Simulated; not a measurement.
**TiO2 (I4_1/amd): scan of the energy under strain**

A script is to give a scan of the energy under strain; the system is TiO2 (I4_1/amd).

Computed with an electronic-structure code through its Python package. Level of theory: DFT PBEsol, plane waves, PAW.

### 1 The structure

The structure is tetragonal, space group I4_1/amd (No. 141). Conventional cell: a = 3.784 Å, b = 3.784 Å, c = 9.515 Å, α = 90.00°, β = 90.00°, γ = 90.00°. Ti (site symmetry -4m2) has 6 O at 1.93 to 1.98 Å as nearest neighbours. O (site symmetry 2mm) is surrounded by 3 Ti at 1.93 to 1.98 Å.

The script holds or builds the structure itself.

### 2 The code

Contents of tio2_strain.py:

```python
import dft as az
import numpy as np

vectors0 = np.array([
    [-1.8921, 1.8921, 4.7573],
    [1.8921, -1.8921, 4.7573],
    [1.8921, 1.8921, -4.7573],
])
sites = [
    ("Ti", [0.0, 0.0, 0.0]),
    ("Ti", [0.75, 0.25, 0.5]),
    ("O", [0.2081, 0.2081, 0.0]),
    ("O", [0.9581, 0.4581, 0.5]),
    ("O", [0.5419, 0.0419, 0.5]),
    ("O", [0.7919, 0.7919, 0.0]),
]


def build(cell):
    crystal = az.Crystal(lattice=az.Lattice.of(cell))
    for symbol, position in sites:
        crystal = crystal.atom(symbol, position)
    return crystal

values = np.linspace(-0.03, 0.03, 7)
energies = []
for d in values:
    strain = np.diag([d, d, 0])
    cell = vectors0 @ (np.eye(3) + strain)
    model = (
        build(cell).calculation()
        .functional("pbesol")
        .basis(510)
        .occupations("gaussian", width=0.05)
        .kpoints(8, 8, 8)
    )
    rep = model.run().report
    energies.append(rep["free_energy_ev"] / len(sites))
    print(f"d = {d:+.4f}  F = {energies[-1]:.5f} eV/atom")
energies = np.array(energies)

for value, e in zip(values, energies):
    print(f"strain {value:7.3f}   E - Emin = {1000 * (e - energies.min()):9.3f} meV/atom")
np.savetxt("strain.csv", np.column_stack([values, energies]), fmt="%.6f", delimiter=",", header="strain,energy_eV_per_atom")
curvature = 2 * np.polyfit(values, energies, 3)[1]
volume = abs(np.linalg.det(vectors0)) / len(sites)
print(f"d2E/dd2 over the volume: {curvature / volume * 160.21766:.1f} GPa")
```

### 3 Running it

The run is started by

```bash
$ python tio2_strain.py
```

Standard output:

```text
d = -0.0300  F = -1199.92956 eV/atom
d = -0.0200  F = -1199.94787 eV/atom
d = -0.0100  F = -1199.95749 eV/atom
d = +0.0000  F = -1199.95927 eV/atom
d = +0.0100  F = -1199.95394 eV/atom
d = +0.0200  F = -1199.94223 eV/atom
d = +0.0300  F = -1199.92479 eV/atom
strain  -0.030   E - Emin =    29.704 meV/atom
strain  -0.020   E - Emin =    11.401 meV/atom
strain  -0.010   E - Emin =     1.772 meV/atom
strain   0.000   E - Emin =     0.000 meV/atom
strain   0.010   E - Emin =     5.322 meV/atom
strain   0.020   E - Emin =    17.032 meV/atom
strain   0.030   E - Emin =    34.480 meV/atom
d2E/dd2 over the volume: 1006.7 GPa
```

It took 57 s on 1 thread of Arm Neoverse V2, shared host; peak memory 0.5 GiB.

strain.csv, as written:

```csv
# strain,energy_eV_per_atom
-0.030000,-1199.929562
-0.020000,-1199.947865
-0.010000,-1199.957494
0.000000,-1199.959266
0.010000,-1199.953944
0.020000,-1199.942234
0.030000,-1199.924786
```

### 4 Run by run

One row for each of the 7 runs:

```tsv
run	strain	energy from run 4 (meV/atom)	SCF cycles	CPU time (s)
1	-0.030	29.70	7	8
2	-0.020	11.40	7	8.1
3	-0.010	1.77	7	8.1
4	0.000	0.00	7	8.2
5	0.010	5.32	7	7.3
6	0.020	17.03	7	7.9
7	0.030	34.48	8	8.2
```

### 5 Summary of results

| quantity | value |
| --- | --- |
| curvature under the strain | 1006.7 GPa |
| runs compared | 7 |
| range of energy | 34.48 meV/atom |
| lowest point, strain | 0.000 |

In words: Against the unstrained cell the energy per atom changes by +29.70 meV at one end of the scan and +34.48 meV at the other, and its second derivative over the volume is 1006.7 GPa. Caveats:
- Spin is left out of this run.
- The curvature belongs to this strain pattern and to the cell's stress; it equals a single elastic constant only for simple patterns.
- The ions keep their fractional positions (clamped ions).
